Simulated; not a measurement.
# The antimony atom (quartet): wave-function methods side by side, def2-TZVP, part 2 of 2

Gaussian basis; def2-TZVP, core rule «outside noble gas», up to 9 orbitals frozen. Earlier steps stand in the parts before.

## (10) CASSCF and MRCISD+Q(relaxed), 5 electrons in 4 orbitals

Input file in.yaml:

```yaml
crystal:
  periodic: [false, false, false]
  atoms:
    - {symbol: Sb, position_ang: [0.000000, 0.000000, 0.000000]}
basis:
  gaussian: {orbitals: def2-TZVP}
magnetization: {spin_polarized: false, initial_magnetization: 3}
correlation: {method: fic_mrcisd_q_relaxed, electrons: outside_noble_gas, active_space: {window: {electrons: 5, orbitals: 4}, shells: [{species: Sb, l: s, shell: 5}, {species: Sb, l: p, shell: 5}]}}
```

Command:

```sh
> dft run in.yaml --threads 1 --pin off --events-out ev --progress --plain --max-ram 2393MiB
```

The program printed, shortened:

```text
Functional definition: HF
  name "HF"
  cite "Fock, Z. Phys. 61, 126 (1930) doi:10.1007/BF01340294"
  parent pbe
[...]
464 factors; integrals over basis functions are off by at most 3.0e-8 eV
[...]
mean field -6511.01594353 eV, -239.2754225995 hartree, gradient 1.3e-6 eV, S^2 3.750000; 0 other end points of the search recorded, 0 dependent functions left out
reference -6511.01594353 eV, -239.2754225995 hartree; 13, 10 occupied and 37, 40 virtual orbitals, 464 factors
state -6511.01594353 eV, -239.2754225995 hartree
contracted CI cycle   1: correlation 0.00000000 eV, 0.0000000000 hartree, residual 9.50e0 eV
contracted CI cycle   2: correlation -1.93489274 eV, -0.0711059968 hartree, residual 1.25e0 eV
contracted CI cycle   3: correlation -1.97186217 eV, -0.0724645982 hartree, residual 2.25e-1 eV
contracted CI cycle   4: correlation -1.97283375 eV, -0.0725003030 hartree, residual 4.75e-2 eV
contracted CI cycle   5: correlation -1.97287389 eV, -0.0725017781 hartree, residual 1.08e-2 eV
contracted CI cycle   6: correlation -1.97287561 eV, -0.0725018414 hartree, residual 2.14e-3 eV
contracted CI cycle   7: correlation -1.97287566 eV, -0.0725018432 hartree, residual 4.38e-4 eV
contracted CI cycle   8: correlation -1.97287566 eV, -0.0725018432 hartree, residual 8.56e-5 eV
state -6511.01594353 eV, -239.2754225995 hartree; corrected -6513.09585653 eV, -239.3518579926 hartree
Total energy: -6513.09585653 eV, -239.3518579926 hartree
Checks for a lower state left out: starts, orbital_swaps
```

Run time: 0.57 s. Hardware: 1 thread of Intel Xeon 6975P-C, shared host.

From the report: 1 determinant; active occupations 2.00, 1.00, 1.00, 1.00.

## (11) CASSCF and NEVPT4(SD), 5 electrons in 4 orbitals

Input file in.yaml:

```yaml
crystal:
  periodic: [false, false, false]
  atoms:
    - {symbol: Sb, position_ang: [0.000000, 0.000000, 0.000000]}
basis:
  gaussian: {orbitals: def2-TZVP}
magnetization: {spin_polarized: false, initial_magnetization: 3}
correlation: {method: fic_nevpt4_sd, electrons: outside_noble_gas, active_space: {window: {electrons: 5, orbitals: 4}, shells: [{species: Sb, l: s, shell: 5}, {species: Sb, l: p, shell: 5}]}}
```

The command is unchanged.

The program printed:

```text
Functional definition: HF
  name "HF"
  cite "Fock, Z. Phys. 61, 126 (1930) doi:10.1007/BF01340294"
  parent pbe
  exchange = exact_x
  correlation = 0
464 factors; integrals over basis functions are off by at most 3.0e-8 eV
mean field evaluation 1: about -6510.7468 eV, gradient 3.5e0 eV
mean field evaluation 2: about -6510.7469 eV, gradient 3.5e0 eV
mean field evaluation 4: about -6511.0152 eV, gradient 4.7e-1 eV
mean field evaluation 8: about -6511.0159 eV, gradient 1.6e-4 eV
mean field -6511.01594353 eV, -239.2754225995 hartree, gradient 1.3e-6 eV, S^2 3.750000; 0 other end points of the search recorded, 0 dependent functions left out
reference -6511.01594353 eV, -239.2754225995 hartree; 13, 10 occupied and 37, 40 virtual orbitals, 464 factors
state -6511.01594353 eV, -239.2754225995 hartree
state -6511.01594353 eV, -239.2754225995 hartree; corrected -6513.06592621 eV, -239.3507580735 hartree
Total energy: -6513.06592621 eV, -239.3507580735 hartree
Checks for a lower state left out: starts, orbital_swaps
```

It took 0.51 s on 1 thread of Intel Xeon 6975P-C, shared host.

From the report: 1 determinant; active occupations 2.00, 1.00, 1.00, 1.00.

## (12) CASSCF and NEVPT2, 5 electrons in 4 orbitals

Input file in.yaml:

```yaml
crystal:
  periodic: [false, false, false]
  atoms:
    - {symbol: Sb, position_ang: [0.000000, 0.000000, 0.000000]}
basis:
  gaussian: {orbitals: def2-TZVP}
magnetization: {spin_polarized: false, initial_magnetization: 3}
correlation: {method: sc_nevpt2, electrons: outside_noble_gas, active_space: {window: {electrons: 5, orbitals: 4}, shells: [{species: Sb, l: s, shell: 5}, {species: Sb, l: p, shell: 5}]}}
```

Same command.

The program printed:

```text
Functional definition: HF
  name "HF"
  cite "Fock, Z. Phys. 61, 126 (1930) doi:10.1007/BF01340294"
  parent pbe
  exchange = exact_x
  correlation = 0
464 factors; integrals over basis functions are off by at most 3.0e-8 eV
mean field evaluation 1: about -6510.7468 eV, gradient 3.5e0 eV
mean field evaluation 2: about -6510.7469 eV, gradient 3.5e0 eV
mean field evaluation 4: about -6511.0152 eV, gradient 4.7e-1 eV
mean field evaluation 8: about -6511.0159 eV, gradient 1.6e-4 eV
mean field -6511.01594353 eV, -239.2754225995 hartree, gradient 1.3e-6 eV, S^2 3.750000; 0 other end points of the search recorded, 0 dependent functions left out
reference -6511.01594353 eV, -239.2754225995 hartree; 13, 10 occupied and 37, 40 virtual orbitals, 464 factors
state -6511.01594353 eV, -239.2754225995 hartree
state -6511.01594353 eV, -239.2754225995 hartree; corrected -6512.66954796 eV, -239.3361914415 hartree
Total energy: -6512.66954796 eV, -239.3361914415 hartree
Checks for a lower state left out: starts, orbital_swaps
```

Wall time 0.36 s (1 thread of Intel Xeon 6975P-C, shared host).

From the report: 1 determinant; active occupations 2.00, 1.00, 1.00, 1.00.

## (13) Full CI

Input file in.yaml:

```yaml
crystal:
  periodic: [false, false, false]
  atoms:
    - {symbol: Sb, position_ang: [0.000000, 0.000000, 0.000000]}
basis:
  gaussian: {orbitals: def2-TZVP}
magnetization: {spin_polarized: false, initial_magnetization: 3}
correlation: {method: fci, electrons: outside_noble_gas}
```

Launched as before.

The program printed:

```text
Functional definition: HF
  name "HF"
  cite "Fock, Z. Phys. 61, 126 (1930) doi:10.1007/BF01340294"
  parent pbe
  exchange = exact_x
  correlation = 0
464 factors; integrals over basis functions are off by at most 3.0e-8 eV
mean field evaluation 1: about -6510.7468 eV, gradient 3.5e0 eV
mean field evaluation 2: about -6510.7469 eV, gradient 3.5e0 eV
mean field evaluation 4: about -6511.0152 eV, gradient 4.7e-1 eV
mean field evaluation 8: about -6511.0159 eV, gradient 1.6e-4 eV
mean field -6511.01594353 eV, -239.2754225995 hartree, gradient 1.3e-6 eV, S^2 3.750000; 0 other end points of the search recorded, 0 dependent functions left out
mean field evaluation 16: about -6511.0663 eV, gradient 6.5e-2 eV
9 core orbitals not correlated: weight in the atoms' cores, before any rotation towards them, 1.000 or more for the frozen orbitals, at most 0.000 for the correlated occupied ones
reference -6511.01594353 eV, -239.2754225995 hartree; 4, 1 occupied and 37, 40 virtual orbitals, 464 factors
state -6513.10348040 eV, -239.3521381647 hartree
Total energy: -6513.10348040 eV, -239.3521381647 hartree
```

It took 36 s on 1 thread of Intel Xeon 6975P-C, shared host.

From the report: 519,938 determinants, symmetry Au.

## (14) Natural occupations

Natural occupations of the FCI state about the gap (report; correlated orbitals 1 to 10): 1.945, 0.989, 0.989, 0.989, 0.012, 0.012, 0.012, 0.012, 0.012, 0.004. The count of effectively unpaired electrons, Σ n²(2 − n)², is 3.01; a single determinant of this spin has 3.

## (15) The ladder

The yardstick is full CI for this spin, exact in this basis with these frozen cores. Rows without a time come out of other runs: HF, MP2 and CCSD of CCSD(T), CCSDT of CCSDT(Q), CASSCF and MRCISD of the multireference runs.

Differences are taken before rounding.

| method | energy from the lowest RHF (kJ/mol) | from FCI (kJ/mol) | time |
| --- | --- | --- | --- |
| RHF | 0.0 | +201.4 |  |
| UHF | -4.9 | +196.6 |  |
| RMP2 | -160.8 | +40.6 |  |
| UMP2 | -163.3 | +38.1 |  |
| CISD | -195.0 | +6.4 | 0.9 s |
| RCCSD | -193.3 | +8.1 |  |
| UCCSD | -196.5 | +4.9 |  |
| RCCSD(T) | -199.8 | +1.6 | 0.51 s |
| UCCSD(T) | -202.9 | -1.4 | 0.45 s |
| BCCD(T) | -199.8 | +1.6 | 0.63 s |
| RCCSDT | -201.2 | +0.2 |  |
| UCCSDT | -204.3 | -2.9 |  |
| RCCSDT(Q) | -201.4 | 0.0 | 4.7 s |
| UCCSDT(Q) | -204.4 | -3.0 | 4.2 s |
| CASSCF valence | 0.0 | +201.4 |  |
| NEVPT2 valence | -159.5 | +41.9 | 0.36 s |
| NEVPT4(SD) valence | -197.8 | +3.6 | 0.51 s |
| MRCISD valence | -190.4 | +11.1 |  |
| MRCISD+Q valence | -200.7 | +0.7 | 0.54 s |
| MRCISD+Q(relaxed) valence | -200.7 | +0.7 | 0.57 s |
| FCI | -201.4 | 0 | 36 s |

Among the levels timed on like hardware and quicker than the yardstick, those that no quicker one beats, quickest first: NEVPT2 valence (0.36 s, +41.9 kJ/mol); UCCSD(T) (0.45 s, -1.4 kJ/mol); MRCISD+Q valence (0.54 s, +0.7 kJ/mol); RCCSDT(Q) (4.7 s, 0.0 kJ/mol). Runs this short are mostly start-up, so their order is noise.

## (16) What came out

This closing draws on all 2 parts.

| quantity | value |
| --- | --- |
| FCI below the RHF energy | -2.0875 eV |
| RMP2 from FCI | +40.6 kJ/mol |
| UMP2 from FCI | +38.1 kJ/mol |
| RCCSD from FCI | +8.1 kJ/mol |
| RCCSD(T) from FCI | +1.6 kJ/mol |
| UCCSD(T) from FCI | -1.4 kJ/mol |
| RCCSDT(Q) from FCI | 0.0 kJ/mol |
| UCCSDT(Q) from FCI | -3.0 kJ/mol |
| NEVPT2 valence from FCI | +41.9 kJ/mol |
| NEVPT4(SD) valence from FCI | +3.6 kJ/mol |
| MRCISD+Q valence from FCI | +0.7 kJ/mol |
| levels within 1 kcal/mol (43 meV) | RCCSD(T), UCCSD(T), BCCD(T), RCCSDT, UCCSDT, RCCSDT(Q), UCCSDT(Q), NEVPT4(SD) valence, MRCISD+Q valence, MRCISD+Q(relaxed) valence |
| T1 diagnostic | 0.004 |
| effectively unpaired electrons | 3.01 |

What this shows: RCCSD(T) misses by +1.6 kJ/mol, 0.8 % of the correlation energy. CCSD(T) misses by +1.6 kJ/mol on the restricted determinant and by -1.4 kJ/mol on the unrestricted one; the two need not hold the same state or core. UCCSD(T), UCCSDT, UCCSDT(Q) fall below full CI: unrestricted runs freeze a spin-polarised core, another one than full CI's, and coupled cluster isn't variational. One determinant dominates. Of the multireference levels listed MRCISD+Q valence comes nearest in total energy (+0.7 kJ/mol), which doesn't show that its space is the better one. These misses are within one basis, not against nature; the frozen cores of restricted and unrestricted runs differ, which can shift their rows.
